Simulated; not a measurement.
**C₉H₁₇NZr: single points with varied inputs**

How do the results and run time of C₉H₁₇NZr respond when the settings are drawn wide?

The runs use an electronic-structure code, Gaussian basis; the settings change from run to run.

**1. The molecule**

An earlier PBE0-D4 in a triple-zeta def2 set relaxation fixed the geometry. Zr takes a core potential in def2 sets; no spin-orbit term is included.

SMILES `C[N](C)[Zr]1234([CH3])([CH3])[C@H]5[C@@H]1[C@@H]2[C@@H]3[C@H]54`, 28 atoms, charge 0, spin multiplicity 1.

Atoms are counted from 1 here; the program's logs count them from 0.

Bond lengths: C1–N2 1.439 Å, C1–H12 1.095 Å, C1–H13 1.101 Å, C1–H14 1.100 Å, N2–C3 1.440 Å, N2–Zr4 2.038 Å, C3–H15 1.100 Å, C3–H16 1.095 Å, C3–H17 1.101 Å, Zr4–C5 2.245 Å, Zr4–C6 2.245 Å, Zr4–C7 2.568 Å, Zr4–C8 2.567 Å, Zr4–C9 2.518 Å, Zr4–C10 2.509 Å, Zr4–C11 2.520 Å, C5–H18 1.096 Å, C5–H19 1.095 Å and more. Angles: N2–C1–H12 110.9°, N2–C1–H13 112.0°, N2–C1–H14 111.6°, H12–C1–H13 107.8°, H12–C1–H14 107.0°, H13–C1–H14 107.3°, C1–N2–C3 112.9°, C1–N2–Zr4 123.0°, C3–N2–Zr4 122.8°, N2–C3–H15 111.6°, N2–C3–H16 110.9°, N2–C3–H17 112.0°, H15–C3–H16 107.0°, H15–C3–H17 107.3°, H16–C3–H17 107.8°, N2–Zr4–C5 106.4°, N2–Zr4–C6 106.4°, N2–Zr4–C7 140.4° and more.

**2. PBE-QIDH/def2-SVP**

This run has charge +1, multiplicity 2, a grid of angular degree 23, a point charge of 1.00 e beside it, high accuracy.

Contents of in.yaml:

```yaml
crystal:
  periodic: [false, false, false]
  atoms:
    - {symbol: C, position_ang: [-1.737247, -2.123450, 0.410893]}
    - {symbol: N, position_ang: [-0.982216, -1.045345, 0.993740]}
    - {symbol: C, position_ang: [-0.641698, -1.281201, 2.372414]}
    - {symbol: Zr, position_ang: [-0.136976, 0.442398, -0.112985]}
    - {symbol: C, position_ang: [-1.633385, 0.980762, -1.697971]}
    - {symbol: C, position_ang: [-0.000417, 2.234775, 1.232565]}
    - {symbol: C, position_ang: [1.537371, 0.776178, -2.031061]}
    - {symbol: C, position_ang: [2.177694, 1.249934, -0.872797]}
    - {symbol: C, position_ang: [2.361928, 0.155419, 0.001674]}
    - {symbol: C, position_ang: [1.850442, -1.000256, -0.624813]}
    - {symbol: C, position_ang: [1.324405, -0.611752, -1.874641]}
    - {symbol: H, position_ang: [-1.944205, -1.927686, -0.646274]}
    - {symbol: H, position_ang: [-1.202607, -3.084248, 0.476435]}
    - {symbol: H, position_ang: [-2.708328, -2.254344, 0.910157]}
    - {symbol: H, position_ang: [-1.538591, -1.354452, 3.004566]}
    - {symbol: H, position_ang: [-0.035512, -0.460775, 2.770318]}
    - {symbol: H, position_ang: [-0.071273, -2.214399, 2.502776]}
    - {symbol: H, position_ang: [-1.420002, 1.951083, -2.160899]}
    - {symbol: H, position_ang: [-1.746237, 0.253219, -2.508746]}
    - {symbol: H, position_ang: [-2.606787, 1.065086, -1.192965]}
    - {symbol: H, position_ang: [0.774621, 2.189037, 2.004976]}
    - {symbol: H, position_ang: [0.154113, 3.164685, 0.673256]}
    - {symbol: H, position_ang: [-0.970807, 2.316834, 1.743694]}
    - {symbol: H, position_ang: [1.235851, 1.367727, -2.882268]}
    - {symbol: H, position_ang: [2.459358, 2.272234, -0.670644]}
    - {symbol: H, position_ang: [2.815745, 0.198682, 0.981651]}
    - {symbol: H, position_ang: [1.843991, -1.998637, -0.212901]}
    - {symbol: H, position_ang: [0.840808, -1.261520, -2.590159]}
basis:
  gaussian: {orbitals: def2-SVP, final_grid: {core_spheres: 8, valence_spheres: 7, degree: 23}, point_charges: [{charge: 1.00, position_ang: [5.743, 0.284, 0.893]}]}
total_charge: 1
magnetization: {spin_polarized: true, initial_magnetization: 1}
hamiltonian: {xc: {name: PBE-QIDH}}
accuracy: high
output: {forces: true}
```

Command:

```bash
dft run in.yaml --threads 11 --pin off --events-out ev --progress --plain --max-ram 174080MiB --backend cpu
```

Log, shortened:

```text
Functional definition: PBE-QIDH
  name "PBE-QIDH"
  cite "Brémond, Sancho-García, Pérez-Jiménez & Adamo, J. Chem. Phys. 141, 031101 (2014) doi:10.1063/1.4890314"
  cite "Perdew, Burke & Ernzerhof, Phys. Rev. Lett. 77, 3865 (1996) doi:10.1103/PhysRevLett.77.3865"
[...]
6544 factors; integrals over basis functions are off by at most 7.6e-8 eV
[...]
mean field -12326.35145056 eV, -452.9850607068 hartree, gradient 5.2e-8 eV, S^2 0.760022; 0 other end points of the search recorded, 0 dependent functions left out
10 core orbitals not correlated: weight in the atoms' cores, before any rotation towards them, 1.000 or more for the frozen orbitals, at most 0.000 for the correlated occupied ones
reference -12326.35145331 eV, -452.9850608080 hartree; 35, 34 occupied and 211, 212 virtual orbitals, 6544 factors
second order -51.33184105 eV of doubles, -0.00000000 eV of singles
[...]
Total energy: -12343.46206699 eV, -453.6138642629 hartree
Atom 0 at    -1.737247    -2.123450     0.410893 Å, force    -0.349385     0.246686    -0.683382 eV/Å
Atom 1 at    -0.982216    -1.045345     0.993740 Å, force    -0.897395    -3.839873     2.153519 eV/Å
Atom 2 at    -0.641698    -1.281201     2.372414 Å, force     0.211040     0.653419     0.350582 eV/Å
Atom 3 at    -0.136976     0.442398    -0.112985 Å, force     1.011823     3.825450    -2.349101 eV/Å
[...]
Atom 12 at    -1.202607    -3.084248     0.476435 Å, force     0.110899     0.132628     0.218504 eV/Å
Atom 13 at    -2.708328    -2.254344     0.910157 Å, force     0.047838     0.054786     0.215559 eV/Å
Atom 14 at    -1.538591    -1.354452     3.004566 Å, force    -0.140574    -0.096158    -0.139007 eV/Å
Atom 15 at    -0.035512    -0.460775     2.770318 Å, force    -0.001123     0.070303    -0.044149 eV/Å
Atom 16 at    -0.071273    -2.214399     2.502776 Å, force    -0.163581    -0.064678    -0.242848 eV/Å
Atom 17 at    -1.420002     1.951083    -2.160899 Å, force     0.014214     0.137433    -0.004639 eV/Å
Atom 18 at    -1.746237     0.253219    -2.508746 Å, force     0.030618    -0.100600    -0.106236 eV/Å
Atom 19 at    -2.606787     1.065086    -1.192965 Å, force    -0.110885     0.048057     0.191414 eV/Å
Atom 20 at     0.774621     2.189037     2.004976 Å, force     0.106156    -0.006344     0.100421 eV/Å
Atom 21 at     0.154113     3.164685     0.673256 Å, force    -0.048348     0.101067    -0.093529 eV/Å
Atom 22 at    -0.970807     2.316834     1.743694 Å, force    -0.192413    -0.012231     0.001588 eV/Å
Atom 23 at     1.235851     1.367727    -2.882268 Å, force    -0.022000     0.136671    -0.226060 eV/Å
Atom 24 at     2.459358     2.272234    -0.670644 Å, force     0.037585     0.285682    -0.001330 eV/Å
Atom 25 at     2.815745     0.198682     0.981651 Å, force    -0.029219     0.019885     0.359012 eV/Å
Atom 26 at     1.843991    -1.998637    -0.212901 Å, force     0.119854    -0.320852     0.017793 eV/Å
Atom 27 at     0.840808    -1.261520    -2.590159 Å, force    -0.045870    -0.153546    -0.204784 eV/Å
Dipole moment:    -1.161885    -1.004354     0.579912 e Å
```

Run time: 81 s. Hardware: 11 threads of AMD EPYC 7R13, shared host; peak memory 4.3 GiB.

Largest force 4.602 eV/Å, ⟨S²⟩ 0.760.

**3. PBE/def2-TZVPD**

Options: multiplicity 3, D3(BJ) with three-body dispersion, high accuracy.

in.yaml, as its differences from that of step 2:

```diff
@@ -32,6 +32,5 @@
 basis:
-  gaussian: {orbitals: def2-SVP, final_grid: {core_spheres: 8, valence_spheres: 7, degree: 23}, point_charges: [{charge: 1.00, position_ang: [5.743, 0.284, 0.893]}]}
-total_charge: 1
-magnetization: {spin_polarized: true, initial_magnetization: 1}
-hamiltonian: {xc: {name: PBE-QIDH}}
+  gaussian: {orbitals: def2-TZVPD}
+magnetization: {spin_polarized: true, initial_magnetization: 2}
+hamiltonian: {xc: {name: PBE}, dispersion: d3bjatm}
 accuracy: high
```

Command:

```bash
dft run in.yaml --threads 11 --pin off --events-out ev --progress --plain --max-ram 174080MiB --backend cuda --devices 0, --max-vram 75GiB
```

Log, shortened:

```text
Functional definition: PBE
  name "PBE"
  cite "Perdew, Burke & Ernzerhof, Phys. Rev. Lett. 77, 3865 (1996) doi:10.1103/PhysRevLett.77.3865"
  parent pbe
[...]
9495 factors; integrals over basis functions are off by at most 3.4e-8 eV
[...]
mean field -12367.93424752 eV, -454.5132003094 hartree, gradient 1.2e-8 eV, S^2 2.004417; 16 other end points of the search recorded, 0 dependent functions left out
[...]
reference -12367.93425622 eV, -454.5132006290 hartree; 46, 44 occupied and 517, 519 virtual orbitals, 9495 factors
Total energy: -12368.78019987 eV, -454.5442884850 hartree
Atom 0 at    -1.737247    -2.123450     0.410893 Å, force    -0.435381    -0.016620    -0.169173 eV/Å
Atom 1 at    -0.982216    -1.045345     0.993740 Å, force     0.006136    -1.958914     0.854443 eV/Å
Atom 2 at    -0.641698    -1.281201     2.372414 Å, force    -0.125627     0.223224     0.395077 eV/Å
[...]
Atom 18 at    -1.746237     0.253219    -2.508746 Å, force     0.060653    -0.189458    -0.114661 eV/Å
Atom 19 at    -2.606787     1.065086    -1.192965 Å, force    -0.279013     0.027669     0.193238 eV/Å
Atom 20 at     0.774621     2.189037     2.004976 Å, force     0.180283    -0.096714     0.099856 eV/Å
Atom 21 at     0.154113     3.164685     0.673256 Å, force     0.018985     0.208115    -0.196052 eV/Å
Atom 22 at    -0.970807     2.316834     1.743694 Å, force    -0.318121    -0.012511     0.123290 eV/Å
Atom 23 at     1.235851     1.367727    -2.882268 Å, force    -0.044063     0.125460    -0.223630 eV/Å
Atom 24 at     2.459358     2.272234    -0.670644 Å, force     0.103715     0.234130     0.040212 eV/Å
Atom 25 at     2.815745     0.198682     0.981651 Å, force     0.141261    -0.012741     0.189513 eV/Å
Atom 26 at     1.843991    -1.998637    -0.212901 Å, force     0.039856    -0.262049     0.082101 eV/Å
Atom 27 at     0.840808    -1.261520    -2.590159 Å, force    -0.064948    -0.157867    -0.165244 eV/Å
Dipole moment:    -0.194391    -0.538231     0.335009 e Å
```

Run time: 96 s. Hardware: 1 × H100 with 11 threads of AMD EPYC 7R13, shared host; peak host memory 2.7 GiB.

Largest force 3.351 eV/Å, dipole 3.19 D, ⟨S²⟩ 2.004.

**4. RPBE/def2-mTZVPP**

This run has multiplicity 3, the search for lower states set to light.

in.yaml, as its differences from that of step 3:

```diff
@@ -32,6 +32,5 @@
 basis:
-  gaussian: {orbitals: def2-TZVPD}
+  gaussian: {orbitals: def2-mTZVPP}
 magnetization: {spin_polarized: true, initial_magnetization: 2}
-hamiltonian: {xc: {name: PBE}, dispersion: d3bjatm}
-accuracy: high
-output: {forces: true}
+hamiltonian: {xc: {name: RPBE}}
+scf: {lower_state_search: light}
```

The command is unchanged.

Log, shortened:

```text
Functional definition: RPBE
  name "RPBE"
  cite "Hammer, Hansen & Nørskov, Phys. Rev. B 59, 7413 (1999) doi:10.1103/PhysRevB.59.7413"
  cite "Perdew, Burke & Ernzerhof, Phys. Rev. Lett. 77, 3865 (1996) doi:10.1103/PhysRevLett.77.3865"
[...]
3117 factors; their error is unknown
[...]
mean field -12383.72816255 eV, -455.0936159814 hartree, gradient 2.1e-6 eV, S^2 2.004878; 11 other end points of the search recorded, 0 dependent functions left out
reference -12383.72826072 eV, -455.0936195889 hartree; 46, 44 occupied and 267, 269 virtual orbitals, 3117 factors
Total energy: -12383.72826072 eV, -455.0936195889 hartree
```

Run time: 24 s. Hardware: 1 × H100 with 11 threads of AMD EPYC 7R13, shared host.

⟨S²⟩ 2.005.

**5. wB97X-V/x2c-TZVPPall**

Set apart from the defaults: multiplicity 3, restricted open-shell orbitals, atoms shaken by 0.08 Å.

Contents of in.yaml:

```yaml
crystal:
  periodic: [false, false, false]
  atoms:
    - {symbol: C, position_ang: [-1.816861, -2.168206, 0.475403]}
    - {symbol: N, position_ang: [-1.086993, -1.058729, 0.944447]}
    - {symbol: C, position_ang: [-0.591537, -1.120521, 2.431025]}
    - {symbol: Zr, position_ang: [-0.147044, 0.491884, -0.206342]}
    - {symbol: C, position_ang: [-1.637041, 0.831798, -1.648777]}
    - {symbol: C, position_ang: [0.043012, 2.280759, 1.220332]}
    - {symbol: C, position_ang: [1.686672, 0.969687, -1.972635]}
    - {symbol: C, position_ang: [2.221036, 1.151957, -0.944939]}
    - {symbol: C, position_ang: [2.323000, 0.243387, 0.033293]}
    - {symbol: C, position_ang: [1.724045, -1.017586, -0.543577]}
    - {symbol: C, position_ang: [1.197214, -0.477891, -1.854200]}
    - {symbol: H, position_ang: [-1.904551, -2.026719, -0.562215]}
    - {symbol: H, position_ang: [-1.168747, -3.017690, 0.230294]}
    - {symbol: H, position_ang: [-2.577174, -2.189739, 0.837458]}
    - {symbol: H, position_ang: [-1.583584, -1.374825, 3.032521]}
    - {symbol: H, position_ang: [0.035738, -0.557444, 2.697360]}
    - {symbol: H, position_ang: [-0.065574, -2.207270, 2.432613]}
    - {symbol: H, position_ang: [-1.490104, 1.943285, -2.210971]}
    - {symbol: H, position_ang: [-1.703273, 0.211136, -2.493939]}
    - {symbol: H, position_ang: [-2.666044, 1.056072, -1.210844]}
    - {symbol: H, position_ang: [0.733802, 2.260361, 2.135462]}
    - {symbol: H, position_ang: [0.143984, 3.201053, 0.795419]}
    - {symbol: H, position_ang: [-1.306744, 2.243912, 1.936138]}
    - {symbol: H, position_ang: [1.225013, 1.353102, -2.864930]}
    - {symbol: H, position_ang: [2.488929, 2.274521, -0.782714]}
    - {symbol: H, position_ang: [2.731867, 0.123688, 0.877426]}
    - {symbol: H, position_ang: [1.893331, -1.864642, -0.268366]}
    - {symbol: H, position_ang: [0.900021, -1.244435, -2.571296]}
basis:
  gaussian: {orbitals: x2c-TZVPPall}
magnetization: {spin_polarized: false, initial_magnetization: 2}
hamiltonian: {xc: {name: wB97X-V}}
output: {forces: true}
```

Same command.

Log, shortened:

```text
Functional definition: wB97X-V
  name "wB97X-V"
  cite "Mardirossian & Head-Gordon, Phys. Chem. Chem. Phys. 16, 9904 (2014) doi:10.1039/C3CP54374A"
  cite "Becke, J. Chem. Phys. 107, 8554 (1997) doi:10.1063/1.475007"
  cite "Vydrov & Van Voorhis, J. Chem. Phys. 133, 244103 (2010) doi:10.1063/1.3521275"
[...]
      + integral(e_c_pw_opposite_spin*poly(b97_u_opposite, cos0, cos1)) + vv10(b, c)
3370 factors; their error is unknown
825 factors; integrals over basis functions are off by at most 7.3e-6 eV
[...]
mean field -109004.32512596 eV, -4005.8350625936 hartree, gradient 1.6e-5 eV, S^2 2.000000; 6 other end points of the search recorded, 0 dependent functions left out
[...]
reference -109004.32512251 eV, -4005.8350624668 hartree; 60, 58 occupied and 567, 569 virtual orbitals, 3370 factors
Total energy: -109004.32512251 eV, -4005.8350624668 hartree
Relativity: scalar
[...]
Atom 18 at    -1.703273     0.211136    -2.493939 Å, force    -0.552299    -1.237558    -1.182025 eV/Å
Atom 19 at    -2.666044     1.056072    -1.210844 Å, force     0.828882    -0.662674    -0.347234 eV/Å
Atom 20 at     0.733802     2.260361     2.135462 Å, force    -0.863500    -0.081482    -1.108824 eV/Å
Atom 21 at     0.143984     3.201053     0.795419 Å, force    -0.136136     2.983543    -1.065724 eV/Å
Atom 22 at    -1.306744     2.243912     1.936138 Å, force     3.556309     0.245322    -2.128774 eV/Å
Atom 23 at     1.225013     1.353102    -2.864930 Å, force     0.822332     1.520330     0.072035 eV/Å
Atom 24 at     2.488929     2.274521    -0.782714 Å, force     0.148564    -1.759211     0.441094 eV/Å
Atom 25 at     2.731867     0.123688     0.877426 Å, force     3.508864     0.413252     6.436511 eV/Å
Atom 26 at     1.893331    -1.864642    -0.268366 Å, force     1.646570    -9.990183     3.123554 eV/Å
Atom 27 at     0.900021    -1.244435    -2.571296 Å, force    -0.248820     0.757555    -0.456026 eV/Å
Dipole moment:    -0.521788    -1.179059     0.621795 e Å
```

Wall time 25 s (1 × H100 with 11 threads of AMD EPYC 7R13, shared host); peak host memory 2 GiB.

Largest force 19.809 eV/Å, dipole 6.88 D.

**6. revPBE/def2-mTZVP**

Options: atoms shaken by 0.03 Å, high accuracy.

Contents of in.yaml:

```yaml
crystal:
  periodic: [false, false, false]
  atoms:
    - {symbol: C, position_ang: [-1.729139, -2.183782, 0.458370]}
    - {symbol: N, position_ang: [-0.975065, -1.032889, 1.016165]}
    - {symbol: C, position_ang: [-0.636548, -1.229195, 2.341485]}
    - {symbol: Zr, position_ang: [-0.143939, 0.439962, -0.062885]}
    - {symbol: C, position_ang: [-1.616948, 1.043864, -1.708515]}
    - {symbol: C, position_ang: [0.018226, 2.192876, 1.243822]}
    - {symbol: C, position_ang: [1.554031, 0.758315, -2.097384]}
    - {symbol: C, position_ang: [2.157447, 1.296018, -0.854906]}
    - {symbol: C, position_ang: [2.400700, 0.168871, -0.034328]}
    - {symbol: C, position_ang: [1.842774, -1.034477, -0.670218]}
    - {symbol: C, position_ang: [1.370126, -0.623356, -1.941789]}
    - {symbol: H, position_ang: [-1.975335, -1.883554, -0.647909]}
    - {symbol: H, position_ang: [-1.166458, -3.066511, 0.521678]}
    - {symbol: H, position_ang: [-2.697656, -2.288186, 0.903505]}
    - {symbol: H, position_ang: [-1.537554, -1.312519, 2.989855]}
    - {symbol: H, position_ang: [-0.059363, -0.477957, 2.778490]}
    - {symbol: H, position_ang: [-0.095222, -2.202610, 2.510225]}
    - {symbol: H, position_ang: [-1.427141, 1.959006, -2.185425]}
    - {symbol: H, position_ang: [-1.759127, 0.297741, -2.539873]}
    - {symbol: H, position_ang: [-2.548323, 1.024995, -1.198152]}
    - {symbol: H, position_ang: [0.735212, 2.209272, 1.986284]}
    - {symbol: H, position_ang: [0.135217, 3.154743, 0.710129]}
    - {symbol: H, position_ang: [-0.974907, 2.328617, 1.761456]}
    - {symbol: H, position_ang: [1.169734, 1.423466, -2.854657]}
    - {symbol: H, position_ang: [2.457863, 2.308733, -0.634957]}
    - {symbol: H, position_ang: [2.826882, 0.218939, 0.961464]}
    - {symbol: H, position_ang: [1.814127, -2.043962, -0.173523]}
    - {symbol: H, position_ang: [0.814924, -1.309370, -2.587168]}
basis:
  gaussian: {orbitals: def2-mTZVP}
hamiltonian: {xc: {name: revPBE}}
accuracy: high
output: {forces: true}
```

The command is unchanged.

Log, shortened:

```text
Functional definition: revPBE
  name "revPBE"
  cite "Zhang & Yang, Phys. Rev. Lett. 80, 890 (1998) doi:10.1103/PhysRevLett.80.890"
  cite "Perdew, Burke & Ernzerhof, Phys. Rev. Lett. 77, 3865 (1996) doi:10.1103/PhysRevLett.77.3865"
[...]
6040 factors; integrals over basis functions are off by at most 6.1e-8 eV
[...]
mean field -12381.83953305 eV, -455.0242101272 hartree, gradient 1.1e-8 eV, S^2 0.000000; 0 other end points of the search recorded, 0 dependent functions left out
[...]
reference -12381.83954249 eV, -455.0242104742 hartree; 45, 45 occupied and 229, 229 virtual orbitals, 6040 factors
Total energy: -12381.83954249 eV, -455.0242104742 hartree
Atom 0 at    -1.729139    -2.183782     0.458370 Å, force    -0.346605     3.333885    -2.497053 eV/Å
Atom 1 at    -0.975065    -1.032889     1.016165 Å, force    -1.330854    -0.846397    -1.579729 eV/Å
[...]
Atom 18 at    -1.759127     0.297741    -2.539873 Å, force     0.273663     0.276484     0.416290 eV/Å
Atom 19 at    -2.548323     1.024995    -1.198152 Å, force    -1.467891     0.431535     0.691584 eV/Å
Atom 20 at     0.735212     2.209272     1.986284 Å, force     1.909500    -0.086655     1.974907 eV/Å
Atom 21 at     0.135217     3.154743     0.710129 Å, force     0.097762    -0.068763    -0.235301 eV/Å
Atom 22 at    -0.974907     2.328617     1.761456 Å, force     0.342099    -0.256815    -0.136918 eV/Å
Atom 23 at     1.169734     1.423466    -2.854657 Å, force    -0.032034    -0.116259    -0.555252 eV/Å
Atom 24 at     2.457863     2.308733    -0.634957 Å, force    -0.005011     0.300468    -0.098224 eV/Å
Atom 25 at     2.826882     0.218939     0.961464 Å, force     0.159056    -0.122128     0.192623 eV/Å
Atom 26 at     1.814127    -2.043962    -0.173523 Å, force     0.100339     0.918704    -0.774499 eV/Å
Atom 27 at     0.814924    -1.309370    -2.587168 Å, force     0.152396     0.258119    -0.271042 eV/Å
Dipole moment:    -0.045533    -0.324116     0.222444 e Å
```

It took 9.5 s on 1 × H100 with 11 threads of AMD EPYC 7R13, shared host.

Largest force 4.180 eV/Å, dipole 1.90 D.

(Part 1 of 2 ends here.)
